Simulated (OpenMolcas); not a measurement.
# Tb³⁺ among point charges: CASSCF levels and susceptibility

How does a field of 6 point charges split the states of Tb³⁺, and what χT follows?

The numbers are computed with OpenMolcas 26.06 (state-averaged CASSCF, spin-orbit coupling by RASSI with atomic mean-field integrals), except any that are marked as measured or tabulated.

## Step 1: What is computed

| Quantity | Value |
| --- | --- |
| Species | Tb³⁺ (terbium, Z = 65, 62 electrons) |
| Basis | ANO-RCC-VDZP [7s6p4d2f1g], 68 functions |
| Scalar Hamiltonian | DKH2, point nucleus |
| Inactive shells | 1s 2s 2p 3s 3p 3d 4s 4p 4d 5s 5p |
| Active space | 8 electrons in 7 orbitals (4f) |
| Some configurations of this space | 4f⁸ |
| Orbitals | optimised for the highest spin of each parity, averaged over all roots |

Outer shells as boxes (Hund's rule):

4f8
```
4f [↑↓][↑ ][↑ ][↑ ][↑ ][↑ ][↑ ]
```

The ion sits among 6 point charges of -1 e arranged as an octahedron (Oh), 2.68 Å from the ion.

The work runs as a chain of OpenMolcas steps in one folder; each step below is one input file. Labels, J, g values, rates, χT and fits are worked out afterwards by a script from the matrices that RASSI stores. The input lists half of the charges; inversion (Group=XYZ) makes the rest.

## Step 2: One- and two-electron integrals

Contents of a.inp:

```
&GATEWAY
Coord
1

Tb 0.0 0.0 0.0
Basis=ANO-RCC-VDZP
Group=XYZ
NoMove
AngMom=0.0 0.0 0.0
AMFI
XField
3 Angstrom 0
2.680000 0.000000 0.000000 -1.000000
0.000000 2.680000 0.000000 -1.000000
0.000000 0.000000 2.680000 -1.000000
&SEWARD
```

Started as:

```sh
OMP_NUM_THREADS=1 MOLCAS_MEM=2252 MOLCAS_PROJECT=a pymolcas a.inp > a.log
```

Standard output:

```text
Basis set label: TB.ANO-RCC...7S6P4D2F1G.

      Electronic valence basis set:
      ------------------
      Associated Effective Charge  65.000000 au
      Associated Actual Charge     65.000000 au
      Nuclear Model: Point charge

      Shell  nPrim  nBasis  Cartesian Spherical Contaminant
         s      25       7        X
         p      22       6        X
         d      15       4                 X
         f      11       2                 X
         g       4       1                 X
                  Relativistic Douglas-Kroll-Hess integrals:
                    - DKH order of Hamiltonian: 2
                    - DKH order of Properties : 0
                  Atomic mean-field integrals
```

## Step 3: Reference wave functions, septets of even parity, 7 roots

Contents of a.inp:

```
&RASSCF
FileOrb=start.orb
Symmetry=1
Spin=7
nActEl=8 0 0
Inactive=15 12
Ras2=0 7
CIRoot=7 7 1
SDav=7
CIMx=300
Iter=120 100
PrWF=0.3
OrbListing=Nothing
MaxOrb=0
>>> COPY $Project.JobIph JOB001
```

start.orb holds the contracted functions of the basis, ordered by shell, or the orbitals of the step before.

Standard output:

```text
Wave function specifications:
      -----------------------------

      Number of closed shell electrons          54
      Number of electrons in active shells       8
      Max number of holes in RAS1 space          0
      Max nr of electrons in RAS3 space          0
      Number of inactive orbitals               27
      Number of active orbitals                  7
      Number of secondary orbitals              34
      Spin quantum number                      3.0
      State symmetry                             1
Orbital specifications:
      -----------------------

      Symmetry species                           1   2
                                                ag  au
      Frozen orbitals                            0   0
      Inactive orbitals                         15  12
      Active orbitals                            0   7
      RAS1 orbitals                              0   0
      RAS2 orbitals                              0   7
      RAS3 orbitals                              0   0
      Secondary orbitals                        21  13
      Deleted orbitals                           0   0
      Number of basis functions                 36  32
      Number of CSFs                             7
      Number of root(s) required                 7
      Iter CI   SX   CI       RASSCF       Energy    max ROT     max BLB   max BLB  Level Ln srch  Step   QN
          iter iter root      energy       change     param      element    value   shift minimum  type update
 Nr of preliminary CI iterations:   1
      Total energies have been shifted. Add               -11000.00 au
        1   1    7    0  -700.80720646    0.00E+00  -7.40E-02   10  23 2 -2.46E-01*  0.00   0.00    SX    NO
        2   1    8    0  -700.86183526   -5.46E-02* -7.17E-02   14  27 2 -1.97E-01*  0.07   0.00    SX    NO
        3   1    7    0  -700.87079740   -8.96E-03*  6.50E-02   16  29 2  1.92E-01*  0.00   0.00    SX    NO
        4   1    8    0  -700.88218409   -1.14E-02*  6.16E-02   14  27 2 -1.66E-01*  0.04   0.00    SX    NO
        5   1    7    0  -700.88441161   -2.23E-03*  2.59E-02   14  27 2  1.71E-01*  0.00   0.51    LS   YES
        6   1    7    0  -700.93421377   -4.98E-02* -5.30E-03   14  27 2  2.54E-02*  0.00   1.17    QN   YES
        7   1    6    0  -700.93528505   -1.07E-03* -4.42E-04   14  27 2 -2.25E-03*  0.00   0.92    QN   YES
        8   1    5    0  -700.93529431   -9.26E-06*  1.85E-04   16  22 2 -1.26E-04*  0.00   0.98    QN   YES
        9   1    5    0  -700.93529435   -4.67E-08*  5.81E-05   16  22 2  5.82E-05   0.00   0.69    QN   YES
       10   1    3    0  -700.93529437   -1.30E-08*  3.68E-07    8  24 2 -2.74E-06   0.00   1.00    QN   YES
       11   1    2    0  -700.93529437   -3.64E-12   5.75E-08    9  25 2 -3.20E-07   0.00   2.50    QN   YES
      Convergence after 11 iterations
       12   1    2    0  -700.93529437   -7.28E-12   5.75E-08    4  23 2  4.42E-08   0.00   2.50    QN   YES
      Natural orbitals and occupation numbers for root  1
      sym 2:   1.000000   2.000000   1.000000   1.000000   1.000000   1.000000   1.000000
      Natural orbitals and occupation numbers for root  2
      sym 2:   2.000000   1.000000   1.000000   1.000000   1.000000   1.000000   1.000000
      Natural orbitals and occupation numbers for root  3
      sym 2:   1.000000   1.000000   1.000000   1.000000   1.000000   1.000000   2.000000
::    RASSCF root number  1 Total energy: -11700.93605486
::    RASSCF root number  2 Total energy: -11700.93546522
::    RASSCF root number  3 Total energy: -11700.93546522
::    RASSCF root number  4 Total energy: -11700.93546522
::    RASSCF root number  5 Total energy: -11700.93487002
::    RASSCF root number  6 Total energy: -11700.93487002
::    RASSCF root number  7 Total energy: -11700.93487002
```

## Step 4: CASSCF: quintets of even parity, 140 roots

Contents of a.inp:

```
&RASSCF
FileOrb=start.orb
Symmetry=1
Spin=5
nActEl=8 0 0
Inactive=15 12
Ras2=0 7
CIRoot=140 140 1
SDav=140
CIMx=300
Iter=120 100
PrWF=0.3
OrbListing=Nothing
MaxOrb=0
CIOnly
>>> COPY $Project.JobIph JOB002
```

Standard output:

```text
Wave function specifications:
      -----------------------------

      Number of closed shell electrons          54
      Number of electrons in active shells       8
      Max number of holes in RAS1 space          0
      Max nr of electrons in RAS3 space          0
      Number of inactive orbitals               27
      Number of active orbitals                  7
      Number of secondary orbitals              34
      Spin quantum number                      2.0
      State symmetry                             1
Orbital specifications:
      -----------------------

      Symmetry species                           1   2
                                                ag  au
      Frozen orbitals                            0   0
      Inactive orbitals                         15  12
      Active orbitals                            0   7
      RAS1 orbitals                              0   0
      RAS2 orbitals                              0   7
      RAS3 orbitals                              0   0
      Secondary orbitals                        21  13
      Deleted orbitals                           0   0
      Number of basis functions                 36  32
      Number of CSFs                           140
      Number of root(s) required               140
      Iter CI   SX   CI       RASSCF       Energy    max ROT     max BLB   max BLB  Level Ln srch  Step   QN
          iter iter root      energy       change     param      element    value   shift minimum  type update
 Nr of preliminary CI iterations:   1
        1   1    0    0-11700.70028191    0.00E+00   0.00E+00   16  29 2 -2.09E-02*  0.00   0.00    SX    NO
      Natural orbitals and occupation numbers for root  1
      sym 2:   1.099525   1.073322   1.218388   1.075560   1.184393   1.220992   1.127819
      Natural orbitals and occupation numbers for root  2
      sym 2:   1.175035   1.184393   1.050790   1.049681   1.186788   1.197505   1.155809
      Natural orbitals and occupation numbers for root  3
      sym 2:   1.075189   1.090728   1.219389   1.219598   1.088307   1.122938   1.183851
::    RASSCF root number  1 Total energy: -11700.81899974
::    RASSCF root number  2 Total energy: -11700.81899974
::    RASSCF root number  3 Total energy: -11700.81896304
::    RASSCF root number  4 Total energy: -11700.81896304
::    RASSCF root number  5 Total energy: -11700.81896304
::    RASSCF root number  6 Total energy: -11700.80263868
::    RASSCF root number  7 Total energy: -11700.80260450
::    RASSCF root number  8 Total energy: -11700.80260450
::    RASSCF root number  9 Total energy: -11700.80260450
::    RASSCF root number 10 Total energy: -11700.80258382
::    RASSCF root number 11 Total energy: -11700.80258382
::    RASSCF root number 12 Total energy: -11700.80217222
::    RASSCF root number 13 Total energy: -11700.80217222
::    RASSCF root number 14 Total energy: -11700.80217222
::    RASSCF root number 15 Total energy: -11700.80197866
::    RASSCF root number 16 Total energy: -11700.80197866
::    RASSCF root number 17 Total energy: -11700.80197866
::    RASSCF root number 18 Total energy: -11700.80183994
::    RASSCF root number 19 Total energy: -11700.80183994
::    RASSCF root number 20 Total energy: -11700.80179335
::    RASSCF root number 21 Total energy: -11700.80179335
::    RASSCF root number 22 Total energy: -11700.80179335
::    RASSCF root number 23 Total energy: -11700.79626815
::    RASSCF root number 24 Total energy: -11700.79626815
::    RASSCF root number 25 Total energy: -11700.79626815
::    RASSCF root number 26 Total energy: -11700.79605829
::    RASSCF root number 27 Total energy: -11700.79605829
::    RASSCF root number 28 Total energy: -11700.79600500
::    RASSCF root number 29 Total energy: -11700.79600500
::    RASSCF root number 30 Total energy: -11700.79600500
```

CIOnly: the orbitals of an earlier block are kept, and only the CI is solved.

## Step 5: Reference wave functions, triplets of even parity, 162 roots

Contents of a.inp:

```
&RASSCF
FileOrb=start.orb
Symmetry=1
Spin=3
nActEl=8 0 0
Inactive=15 12
Ras2=0 7
CIRoot=162 162 1
SDav=588
CIMx=300
Iter=120 100
PrWF=0.3
OrbListing=Nothing
MaxOrb=0
CIOnly
>>> COPY $Project.JobIph JOB003
```

Standard output:

```text
Wave function specifications:
      -----------------------------

      Number of closed shell electrons          54
      Number of electrons in active shells       8
      Max number of holes in RAS1 space          0
      Max nr of electrons in RAS3 space          0
      Number of inactive orbitals               27
      Number of active orbitals                  7
      Number of secondary orbitals              34
      Spin quantum number                      1.0
      State symmetry                             1
Orbital specifications:
      -----------------------

      Symmetry species                           1   2
                                                ag  au
      Frozen orbitals                            0   0
      Inactive orbitals                         15  12
      Active orbitals                            0   7
      RAS1 orbitals                              0   0
      RAS2 orbitals                              0   7
      RAS3 orbitals                              0   0
      Secondary orbitals                        21  13
      Deleted orbitals                           0   0
      Number of basis functions                 36  32
      Number of CSFs                           588
      Number of root(s) required               162
      Iter CI   SX   CI       RASSCF       Energy    max ROT     max BLB   max BLB  Level Ln srch  Step   QN
          iter iter root      energy       change     param      element    value   shift minimum  type update
 Nr of preliminary CI iterations:   1
        1   1    0    0-11700.69239832    0.00E+00   0.00E+00   16  29 2 -2.21E-02*  0.00   0.00    SX    NO
      Natural orbitals and occupation numbers for root  1
      sym 2:   1.149350   1.145276   1.140196   1.135684   1.135256   1.144464   1.149774
      Natural orbitals and occupation numbers for root  2
      sym 2:   1.151763   1.146802   1.134493   1.138988   1.148307   1.142883   1.136764
      Natural orbitals and occupation numbers for root  3
      sym 2:   1.148813   1.134482   1.151484   1.136908   1.142093   1.147273   1.138946
::    RASSCF root number  1 Total energy: -11700.72071542
::    RASSCF root number  2 Total energy: -11700.72071542
::    RASSCF root number  3 Total energy: -11700.72071542
::    RASSCF root number  4 Total energy: -11700.71494671
::    RASSCF root number  5 Total energy: -11700.71494671
::    RASSCF root number  6 Total energy: -11700.71494671
::    RASSCF root number  7 Total energy: -11700.71494436
::    RASSCF root number  8 Total energy: -11700.71494436
::    RASSCF root number  9 Total energy: -11700.71494378
::    RASSCF root number 10 Total energy: -11700.71494378
::    RASSCF root number 11 Total energy: -11700.71494378
::    RASSCF root number 12 Total energy: -11700.71490181
::    RASSCF root number 13 Total energy: -11700.71490181
::    RASSCF root number 14 Total energy: -11700.71490181
::    RASSCF root number 15 Total energy: -11700.71489479
::    RASSCF root number 16 Total energy: -11700.71489479
::    RASSCF root number 17 Total energy: -11700.71489479
::    RASSCF root number 18 Total energy: -11700.71489052
::    RASSCF root number 19 Total energy: -11700.71489052
::    RASSCF root number 20 Total energy: -11700.71488929
::    RASSCF root number 21 Total energy: -11700.71488929
::    RASSCF root number 22 Total energy: -11700.71488929
::    RASSCF root number 23 Total energy: -11700.71488139
::    RASSCF root number 24 Total energy: -11700.71488139
::    RASSCF root number 25 Total energy: -11700.71488139
::    RASSCF root number 26 Total energy: -11700.71487592
::    RASSCF root number 27 Total energy: -11700.71051437
::    RASSCF root number 28 Total energy: -11700.71051437
::    RASSCF root number 29 Total energy: -11700.71051437
::    RASSCF root number 30 Total energy: -11700.71051372
```

CIOnly: the orbitals of an earlier block are kept, and only the CI is solved.

[end of part 1 of 2]

Timing: the OpenMolcas run behind this took 38 s (wall time) on one thread of Intel Xeon 6975P-C (Granite Rapids). The host was shared, so the time is rough.
